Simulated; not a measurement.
**GeH2 (triplet): one geometry, many settings at distance Ge1–H2 = 3.414 Å**

Aim: run GeH2 (triplet) at one geometry under a spread of methods and options, and see what each costs and gives.

The runs use an electronic-structure code, Gaussian basis; the settings change from run to run.

21 further runs of the same task are left out: 17 that didn't finish, 4 set aside as unsound or not needed.

**1. The system**

The geometry derives from a PBE0/def2-TZVP stationary point (not a proven minimum). One bond is set to the value named and the two fragments are kept rigid. No spin-orbit coupling is included. The filled d shell of Ge may be among the frozen orbitals whatever the setting's name suggests; the logs give the count.

3 atoms, charge 0, spin multiplicity 3.

Atoms are counted from 1 here; the program's logs count them from 0.

Bond lengths: Ge1–H3 1.541 Å.

**2. CCSDT(Q) on ROHF/cc-pVDZ**

Contents of in.yaml:

```yaml
crystal:
  periodic: [false, false, false]
  atoms:
    - {symbol: Ge, position_ang: [0.000000, -0.033426, 0.021909]}
    - {symbol: H, position_ang: [0.000000, 1.672580, -2.935275]}
    - {symbol: H, position_ang: [0.000000, 0.736393, 1.356310]}
basis:
  gaussian: {orbitals: cc-pVDZ}
magnetization: {spin_polarized: false, initial_magnetization: 2}
correlation: {method: ccsdt_q, electrons: outside_noble_gas}
accuracy: high
```

Started as:

```sh
$ dft run in.yaml --threads 1 --pin off --events-out ev --progress --plain --max-ram 2393MiB
```

The program printed, cut to the lines that bear on the results:

```text
Functional definition: HF
  name "HF"
  cite "Fock, Z. Phys. 61, 126 (1930) doi:10.1007/BF01340294"
  parent pbe
[...]
675 factors; integrals over basis functions are off by at most 4.4e-9 eV
[...]
mean field -56500.56402684 eV, -2076.3574305286 hartree, gradient 1.3e-8 eV, S^2 2.000000; 6 other end points of the search recorded, 0 dependent functions left out
[...]
determinant -56500.56402684 eV, -2076.3574305286 hartree, with singles and doubles -56502.89351443 eV, -2076.4430376184 hartree
determinant -56500.49495135 eV, -2076.3548920510 hartree, with singles and doubles -56502.82738535 eV, -2076.4406074197 hartree
determinant -56500.56402684 eV, -2076.3574305286 hartree, with singles and doubles -56502.89402783 eV, -2076.4430564856 hartree
determinant -56500.49495135 eV, -2076.3548920510 hartree, with singles and doubles -56502.82740426 eV, -2076.4406081147 hartree
[...]
14 core orbitals not correlated: weight in the atoms' cores, before any rotation towards them, 1.000 or more for the frozen orbitals, at most 0.000 for the correlated occupied ones
reference -56500.56402684 eV, -2076.3574305286 hartree; 4, 2 occupied and 19, 21 virtual orbitals, 675 factors
second order -1.69625020 eV of doubles, -0.05614196 eV of singles
cycle   1  -2.15438653 eV  change   -4.0e-1 eV  update   5.7e-2
[...]
cycle  42  -2.38133499 eV  change   5.1e-13 eV  update  3.8e-10
perturbative correction -0.00105758 eV, -0.0000388652 hartree
Total energy: -56502.94641940 eV, -2076.4449818405 hartree
```

Wall time 7 s (1 thread of Arm Neoverse V1, shared host).

From the report: correlation -2.3824 eV; T1 0.019; largest double amplitude 0.07.

**3. MP2 on UHF/cc-pVDZ**

Contents of in.yaml:

```yaml
crystal:
  periodic: [false, false, false]
  atoms:
    - {symbol: Ge, position_ang: [0.000000, -0.033426, 0.021909]}
    - {symbol: H, position_ang: [0.000000, 1.672580, -2.935275]}
    - {symbol: H, position_ang: [0.000000, 0.736393, 1.356310]}
basis:
  gaussian: {orbitals: cc-pVDZ}
magnetization: {spin_polarized: true, initial_magnetization: 2}
correlation: {method: mp2, electrons: all}
scf: {lower_state_search: light}
output: {forces: true}
```

Same command.

The program printed, cut to the lines that bear on the results:

```text
Functional definition: HF
  name "HF"
  cite "Fock, Z. Phys. 61, 126 (1930) doi:10.1007/BF01340294"
  parent pbe
[...]
416 factors; integrals over basis functions are off by at most 1.2e-3 eV
[...]
mean field -56500.66271243 eV, -2076.3610571571 hartree, gradient 1.4e-6 eV, S^2 2.020945; 8 other end points of the search recorded, 0 dependent functions left out
reference -56500.66271243 eV, -2076.3610571571 hartree; 18, 16 occupied and 19, 21 virtual orbitals, 416 factors
second order -2.32933277 eV of doubles, -0.00000000 eV of singles
[...]
Total energy: -56502.99204520 eV, -2076.4466585575 hartree
Atom 0 at     0.000000    -0.033426     0.021909 Å, force     0.000000    -0.438718    -0.698132 eV/Å
Atom 1 at     0.000000     1.672580    -2.935275 Å, force    -0.000000     0.013135    -0.008949 eV/Å
Atom 2 at     0.000000     0.736393     1.356310 Å, force    -0.000000     0.425584     0.707081 eV/Å
Dipole moment:     0.000000     0.025863     0.023810 e Å
```

It took 2 s on 1 thread of Arm Neoverse V1, shared host.

From the report: ⟨S²⟩ of the determinant 2.021 (pure triplet: 2.00).

**4. CCSD on UHF/def2-mTZVP**

Edit in.yaml of step 3 so:

```diff
@@ -7,6 +7,5 @@
 basis:
-  gaussian: {orbitals: cc-pVDZ}
+  gaussian: {orbitals: def2-mTZVP}
 magnetization: {spin_polarized: true, initial_magnetization: 2}
-correlation: {method: mp2, electrons: all}
-scf: {lower_state_search: light}
-output: {forces: true}
+correlation: {method: ccsd, electrons: valence}
+accuracy: high
```

Launched as before.

The program printed, cut to the lines that bear on the results:

```text
Functional definition: HF
  name "HF"
  cite "Fock, Z. Phys. 61, 126 (1930) doi:10.1007/BF01340294"
  parent pbe
[...]
663 factors; integrals over basis functions are off by at most 4.4e-9 eV
[...]
mean field -56501.40450329 eV, -2076.3883174683 hartree, gradient 7.5e-8 eV, S^2 2.018560; 13 other end points of the search recorded, 0 dependent functions left out
determinant -56501.40450329 eV, -2076.3883174683 hartree, with singles and doubles -56506.48149441 eV, -2076.5748934509 hartree
determinant -56501.33264045 eV, -2076.3856765578 hartree, with singles and doubles -56506.41709862 eV, -2076.5725269491 hartree
determinant -56500.26643027 eV, -2076.3464940563 hartree, with singles and doubles -56504.90570979 eV, -2076.5169844340 hartree
determinant -56499.03492128 eV, -2076.3012369356 hartree, with singles and doubles -56504.14231891 eV, -2076.4889303368 hartree
[...]
determinant -56498.92272655 eV, -2076.2971138553 hartree, with singles and doubles -56504.05503169 eV, -2076.4857225904 hartree
determinant -56498.22003430 eV, -2076.2712903914 hartree, with singles and doubles -56505.05266595 eV, -2076.5223849733 hartree
determinant -56501.40450329 eV, -2076.3883174683 hartree, with singles and doubles -56506.48163431 eV, -2076.5748985920 hartree
determinant -56501.33264045 eV, -2076.3856765578 hartree, with singles and doubles -56506.41683213 eV, -2076.5725171557 hartree
9 core orbitals not correlated: weight in the atoms' cores, before any rotation towards them, 1.000 or more for the frozen orbitals, at most 0.000 for the correlated occupied ones
reference -56501.40450329 eV, -2076.3883174683 hartree; 9, 7 occupied and 24, 26 virtual orbitals, 663 factors
second order -4.74252076 eV of doubles, -0.00000000 eV of singles
cycle   1  -5.07713236 eV  change   -1.3e-6 eV  update   1.5e-6
[...]
cycle  17  -5.07713166 eV  change   -1.3e-9 eV  update   1.8e-9
Total energy: -56506.48163495 eV, -2076.5748986153 hartree
```

Run time: 9 s. Hardware: 1 thread of Arm Neoverse V1, shared host.

From the report: ⟨S²⟩ of the determinant 2.019 (pure triplet: 2.00); correlation -5.0771 eV; T1 0.013; largest double amplitude 0.07.

**5. BCCD on ROHF/cc-pVTZ-DK**

Contents of in.yaml:

```yaml
crystal:
  periodic: [false, false, false]
  atoms:
    - {symbol: Ge, position_ang: [0.000000, -0.033426, 0.021909]}
    - {symbol: H, position_ang: [0.000000, 1.672580, -2.935275]}
    - {symbol: H, position_ang: [0.000000, 0.736393, 1.356310]}
basis:
  gaussian: {orbitals: cc-pVTZ-DK, point_charges: [{charge: -0.50, position_ang: [4.749, -0.245, -0.485]}]}
magnetization: {spin_polarized: false, initial_magnetization: 2}
correlation: {method: bccd, electrons: outside_noble_gas}
scf: {lower_state_search: light}
```

The command is unchanged.

The program printed, cut to the lines that bear on the results:

```text
Functional definition: HF
  name "HF"
  cite "Fock, Z. Phys. 61, 126 (1930) doi:10.1007/BF01340294"
  parent pbe
[...]
426 factors; integrals over basis functions are off by at most 1.1e-3 eV
[...]
mean field -57093.08084571 eV, -2098.1320219999 hartree, gradient 3.8e-6 eV, S^2 2.000000; 6 other end points of the search recorded, 0 dependent functions left out
[...]
determinant -57093.08084571 eV, -2098.1320219999 hartree, with singles and doubles -57095.86092651 eV, -2098.2341880847 hartree
determinant -57093.04824182 eV, -2098.1308238288 hartree, with singles and doubles -57095.83099146 eV, -2098.2330879918 hartree
determinant -57093.08084571 eV, -2098.1320219999 hartree, with singles and doubles -57095.79867419 eV, -2098.2319003541 hartree
determinant -57093.04824182 eV, -2098.1308238288 hartree, with singles and doubles -57095.76907744 eV, -2098.2308126936 hartree
14 core orbitals not correlated: weight in the atoms' cores, before any rotation towards them, 1.000 or more for the frozen orbitals, at most 0.000 for the correlated occupied ones
reference -57093.08084571 eV, -2098.1320219999 hartree; 4, 2 occupied and 53, 55 virtual orbitals, 426 factors
second order -2.11994373 eV of doubles, -0.05925238 eV of singles
cycle   1  -2.71900570 eV  change   -1.2e-3 eV  update   1.7e-3
[...]
cycle   9  -2.71806864 eV  change    7.9e-8 eV  update   7.4e-6
Total energy: -57095.79891435 eV, -2098.2319091800 hartree
Relativity: scalar
```

Wall time 9.5 s (1 thread of Arm Neoverse V1, shared host).

From the report: correlation -2.7181 eV; largest double amplitude 0.06.

**6. CCSD(T) on ROHF/cc-pVDZ**

Contents of in.yaml:

```yaml
crystal:
  periodic: [false, false, false]
  atoms:
    - {symbol: Ge, position_ang: [0.000000, -0.033426, 0.021909]}
    - {symbol: H, position_ang: [0.000000, 1.672580, -2.935275]}
    - {symbol: H, position_ang: [0.000000, 0.736393, 1.356310]}
basis:
  gaussian: {orbitals: cc-pVDZ}
magnetization: {spin_polarized: false, initial_magnetization: 2}
correlation: {method: ccsd_t, electrons: outside_noble_gas}
accuracy: high
```

The command is unchanged.

The program printed, cut to the lines that bear on the results:

```text
Functional definition: HF
  name "HF"
  cite "Fock, Z. Phys. 61, 126 (1930) doi:10.1007/BF01340294"
  parent pbe
[...]
675 factors; integrals over basis functions are off by at most 4.4e-9 eV
[...]
mean field -56500.56402684 eV, -2076.3574305286 hartree, gradient 1.3e-8 eV, S^2 2.000000; 6 other end points of the search recorded, 0 dependent functions left out
[...]
determinant -56500.56402684 eV, -2076.3574305286 hartree, with singles and doubles -56502.89351443 eV, -2076.4430376184 hartree
determinant -56500.49495135 eV, -2076.3548920510 hartree, with singles and doubles -56502.82738535 eV, -2076.4406074197 hartree
determinant -56500.56402684 eV, -2076.3574305286 hartree, with singles and doubles -56502.89402783 eV, -2076.4430564856 hartree
determinant -56500.49495135 eV, -2076.3548920510 hartree, with singles and doubles -56502.82740426 eV, -2076.4406081147 hartree
[...]
14 core orbitals not correlated: weight in the atoms' cores, before any rotation towards them, 1.000 or more for the frozen orbitals, at most 0.000 for the correlated occupied ones
reference -56500.56402684 eV, -2076.3574305286 hartree; 4, 2 occupied and 19, 21 virtual orbitals, 675 factors
second order -1.69625020 eV of doubles, -0.05614196 eV of singles
cycle   1  -2.33000239 eV  change   -1.4e-6 eV  update   2.0e-6
[...]
cycle  20  -2.33000290 eV  change  -1.0e-10 eV  update  4.2e-10
perturbative correction -0.03947187 eV, -0.0014505646 hartree
Total energy: -56502.93350161 eV, -2076.4445071203 hartree
```

Wall time 4 s (1 thread of Arm Neoverse V1, shared host).

From the report: correlation -2.3695 eV; T1 0.018; largest double amplitude 0.07.

**7. CASSCF(2,3)/cc-pVDZ**

Edit in.yaml of step 6 so:

```diff
@@ -9,3 +9,3 @@
 magnetization: {spin_polarized: false, initial_magnetization: 2}
-correlation: {method: ccsd_t, electrons: outside_noble_gas}
-accuracy: high
+correlation: {active_space: {window: {electrons: 2, orbitals: 3}}}
+output: {forces: true}
```

The command is unchanged.

The program printed, cut to the lines that bear on the results:

```text
Functional definition: HF
  name "HF"
  cite "Fock, Z. Phys. 61, 126 (1930) doi:10.1007/BF01340294"
  parent pbe
[...]
416 factors; integrals over basis functions are off by at most 1.2e-3 eV
[...]
mean field -56500.56398626 eV, -2076.3574290374 hartree, gradient 1.2e-6 eV, S^2 2.000000; 6 other end points of the search recorded, 0 dependent functions left out
reference -56500.56398626 eV, -2076.3574290374 hartree; 18, 16 occupied and 19, 21 virtual orbitals, 416 factors
state -56500.56398626 eV, -2076.3574290374 hartree
[...]
Total energy: -56500.56398626 eV, -2076.3574290374 hartree
Atom 0 at     0.000000    -0.033426     0.021909 Å, force    -0.000000    -0.441919    -0.691022 eV/Å
Atom 1 at     0.000000     1.672580    -2.935275 Å, force    -0.000000     0.016816    -0.015417 eV/Å
Atom 2 at     0.000000     0.736393     1.356310 Å, force     0.000000     0.425102     0.706439 eV/Å
Dipole moment:     0.000000     0.025483     0.033054 e Å
```

Wall time 2.2 s (1 thread of Arm Neoverse V1, shared host).

From the report: 9 determinants; active occupations 1.00, 1.00, 0.00. With so small a space the active step adds no correlation: the energy is the mean field's.

**8. CCSD(T)/pcseg-2**

Contents of in.yaml:

```yaml
crystal:
  periodic: [false, false, false]
  atoms:
    - {symbol: Ge, position_ang: [0.000000, -0.033426, 0.021909]}
    - {symbol: H, position_ang: [0.000000, 1.672580, -2.935275]}
    - {symbol: H, position_ang: [0.000000, 0.736393, 1.356310]}
basis:
  gaussian: {orbitals: pcseg-2, fitting: {mean_field: def2-universal-jkfit}}
magnetization: {spin_polarized: false, initial_magnetization: 2}
hamiltonian: {xc: {name: PBE}}
correlation: {method: ccsd_t, electrons: outside_noble_gas}
accuracy: high
```

The command is unchanged.

The program printed, cut to the lines that bear on the results:

```text
Functional definition: PBE
  name "PBE"
  cite "Perdew, Burke & Ernzerhof, Phys. Rev. Lett. 77, 3865 (1996) doi:10.1103/PhysRevLett.77.3865"
  parent pbe
[...]
302 factors; integrals over basis functions are off by at most 1.6e0 eV
[...]
mean field -56538.60337454 eV, -2077.7553507726 hartree, gradient 1.9e-8 eV, S^2 2.000000; 7 other end points of the search recorded, 0 dependent functions left out
[...]
14 core orbitals not correlated: weight in the atoms' cores, before any rotation towards them, 0.999 or more for the frozen orbitals, at most 0.000 for the correlated occupied ones
reference -56501.15630016 eV, -2076.3791961716 hartree; 4, 2 occupied and 53, 55 virtual orbitals, 302 factors
second order -2.17888194 eV of doubles, -0.22952753 eV of singles
cycle   1  -2.77031279 eV  change   -3.6e-1 eV  update   5.2e-2
[...]
cycle  35  -2.92623846 eV  change  -7.5e-11 eV  update  4.7e-10
perturbative correction -0.07400438 eV, -0.0027196109 hartree
Total energy: -56504.15654301 eV, -2076.4894530626 hartree
```

Wall time 17 s (1 thread of Arm Neoverse V1, shared host).

From the report: correlation -3.0002 eV; T1 0.030; largest double amplitude 0.06. The orbitals are Kohn-Sham ones, so correlation energy and T1 don't compare with those on Hartree-Fock orbitals.

**9. CASCI(2,4)/cc-pVDZ**

Contents of in.yaml:

```yaml
crystal:
  periodic: [false, false, false]
  atoms:
    - {symbol: Ge, position_ang: [0.000000, -0.033426, 0.021909]}
    - {symbol: H, position_ang: [0.000000, 1.672580, -2.935275]}
    - {symbol: H, position_ang: [0.000000, 0.736393, 1.356310]}
basis:
  gaussian: {orbitals: cc-pVDZ}
magnetization: {spin_polarized: false, initial_magnetization: 2}
correlation: {active_space: {window: {electrons: 2, orbitals: 4}, fixed_orbitals: true, states: [{multiplicity: 3, weights: [1, 0.5, 0.5]}], root: 2}}
accuracy: high
output: {forces: true}
```

The command is unchanged.

The program printed, cut to the lines that bear on the results:

```text
Functional definition: HF
  name "HF"
  cite "Fock, Z. Phys. 61, 126 (1930) doi:10.1007/BF01340294"
  parent pbe
[...]
675 factors; integrals over basis functions are off by at most 4.4e-9 eV
[...]
mean field -56500.56402684 eV, -2076.3574305286 hartree, gradient 1.3e-8 eV, S^2 2.000000; 6 other end points of the search recorded, 0 dependent functions left out
reference -56500.56402684 eV, -2076.3574305286 hartree; 18, 16 occupied and 19, 21 virtual orbitals, 675 factors
state -56500.56402684 eV, -2076.3574305286 hartree
state -56500.29157558 eV, -2076.3474181294 hartree
state -56494.71089260 eV, -2076.1423318127 hartree
[...]
Total energy: -56494.71089260 eV, -2076.1423318127 hartree
Atom 0 at     0.000000    -0.033426     0.021909 Å, force     0.000000    -2.671609    -4.216793 eV/Å
Atom 1 at     0.000000     1.672580    -2.935275 Å, force    -0.000000     0.076860    -0.011774 eV/Å
Atom 2 at     0.000000     0.736393     1.356310 Å, force    -0.000000     2.594748     4.228567 eV/Å
Dipole moment:    -0.000000     0.021231    -0.000447 e Å
```

Run time: 3.3 s. Hardware: 1 thread of Arm Neoverse V1, shared host.

From the report: 6 determinants; active occupations (of the averaged states) 1.00, 0.50, 0.25, 0.25.

**10. BCCD(T)/cc-pVDZ**

Contents of in.yaml:

```yaml
crystal:
  periodic: [false, false, false]
  atoms:
    - {symbol: Ge, position_ang: [0.000000, -0.033426, 0.021909]}
    - {symbol: H, position_ang: [0.000000, 1.672580, -2.935275]}
    - {symbol: H, position_ang: [0.000000, 0.736393, 1.356310]}
basis:
  gaussian: {orbitals: cc-pVDZ}
magnetization: {spin_polarized: false, initial_magnetization: 2}
hamiltonian: {xc: {name: B3LYP}, pseudopotentials: {relativity: none}}
correlation: {method: bccd_t, electrons: outside_noble_gas}
output: {forces: true}
```

Launched as before.

The program printed, cut to the lines that bear on the results:

```text
Functional definition: B3LYP
  name "B3LYP"
  cite "Stephens, Devlin, Chabalowski & Frisch, J. Phys. Chem. 98, 11623 (1994) doi:10.1021/j100096a001"
  cite "Becke, Phys. Rev. A 38, 3098 (1988) doi:10.1103/PhysRevA.38.3098"
  cite "Lee, Yang & Parr, Phys. Rev. B 37, 785 (1988) doi:10.1103/PhysRevB.37.785"
  cite "Vosko, Wilk & Nusair, Can. J. Phys. 58, 1200 (1980) doi:10.1139/p80-159"
[...]
416 factors; integrals over basis functions are off by at most 1.2e-3 eV
[...]
mean field -56546.54692544 eV, -2078.0472708839 hartree, gradient 3.1e-6 eV, S^2 2.000000; 6 other end points of the search recorded, 0 dependent functions left out
[...]
14 core orbitals not correlated: weight in the atoms' cores, before any rotation towards them, 0.999 or more for the frozen orbitals, at most 0.000 for the correlated occupied ones
reference -56500.27902628 eV, -2076.3469569512 hartree; 4, 2 occupied and 19, 21 virtual orbitals, 416 factors
second order -1.75445576 eV of doubles, -0.15286571 eV of singles
cycle   1  -2.29147878 eV  change   -3.9e-1 eV  update   5.2e-2
[...]
cycle  23  -2.45026112 eV  change   -3.2e-8 eV  update   3.8e-8
perturbative correction -0.03893995 eV, -0.0014310168 hartree
[...]
Total energy: -56502.76822735 eV, -2076.4384334033 hartree
Atom 0 at     0.000000    -0.033426     0.021909 Å, force    -0.000000    -0.533367    -0.903451 eV/Å
Atom 1 at     0.000000     1.672580    -2.935275 Å, force    -0.000000     0.002141     0.007522 eV/Å
Atom 2 at     0.000000     0.736393     1.356310 Å, force    -0.000000     0.531226     0.895929 eV/Å
Dipole moment:     0.000000     0.011231     0.017716 e Å
```

It took 7.5 s on 1 thread of Arm Neoverse V1, shared host.

From the report: correlation -2.4892 eV; largest double amplitude 0.07.

**11. All runs side by side**

Where basis and cores are those of an earlier FCI/cc-pVDZ run (-56502.9464 eV), and the state is the same kind, the miss against it is given.

| level | correlated | functions | energy (eV) | from FCI (meV) | time |
| --- | --- | --- | --- | --- | --- |
| CCSDT(Q) on ROHF/cc-pVDZ | outside noble gas | 37 | -56502.9464 | 0.0 | 7 s |
| MP2 on UHF/cc-pVDZ | all | 37 | -56502.9920 |  | 2 s |
| CCSD on UHF/def2-mTZVP | valence | 42 | -56506.4816 |  | 9 s |
| BCCD on ROHF/cc-pVTZ-DK (beside a point charge) | outside noble gas | 71 | -57095.7989 |  | 9.5 s |
| CCSD(T) on ROHF/cc-pVDZ | outside noble gas | 37 | -56502.9335 | 12.9 | 4 s |
| CASSCF(2,3)/cc-pVDZ |  | 37 | -56500.5640 | 2382.4 | 2.2 s |
| CCSD(T)/pcseg-2 (on PBE orbitals) | outside noble gas | 71 | -56504.1565 |  | 17 s |
| CASCI(2,4)/cc-pVDZ (excited root 2 of an average) |  | 37 | -56494.7109 |  | 3.3 s |
| BCCD(T)/cc-pVDZ (on B3LYP orbitals) | outside noble gas | 37 | -56502.7682 |  | 7.5 s |

**12. What came out**

| quantity | value |
| --- | --- |
| runs | 9 |
| quickest | MP2 on UHF/cc-pVDZ, 2 s |
| slowest | CCSD(T)/pcseg-2 (on PBE orbitals), 17 s |

**Reading.** Total energies in different bases, with other cores or another treatment of relativity can't be set against each other. CCSD(T)/pcseg-2 (on PBE orbitals) took 8 times as long as MP2 on UHF/cc-pVDZ; the jobs differ in more than the method. Among the correlated runs with a miss given, it spans -0 to +13 meV. Hartree-Fock, CASSCF and CASCI lack dynamic correlation by design.
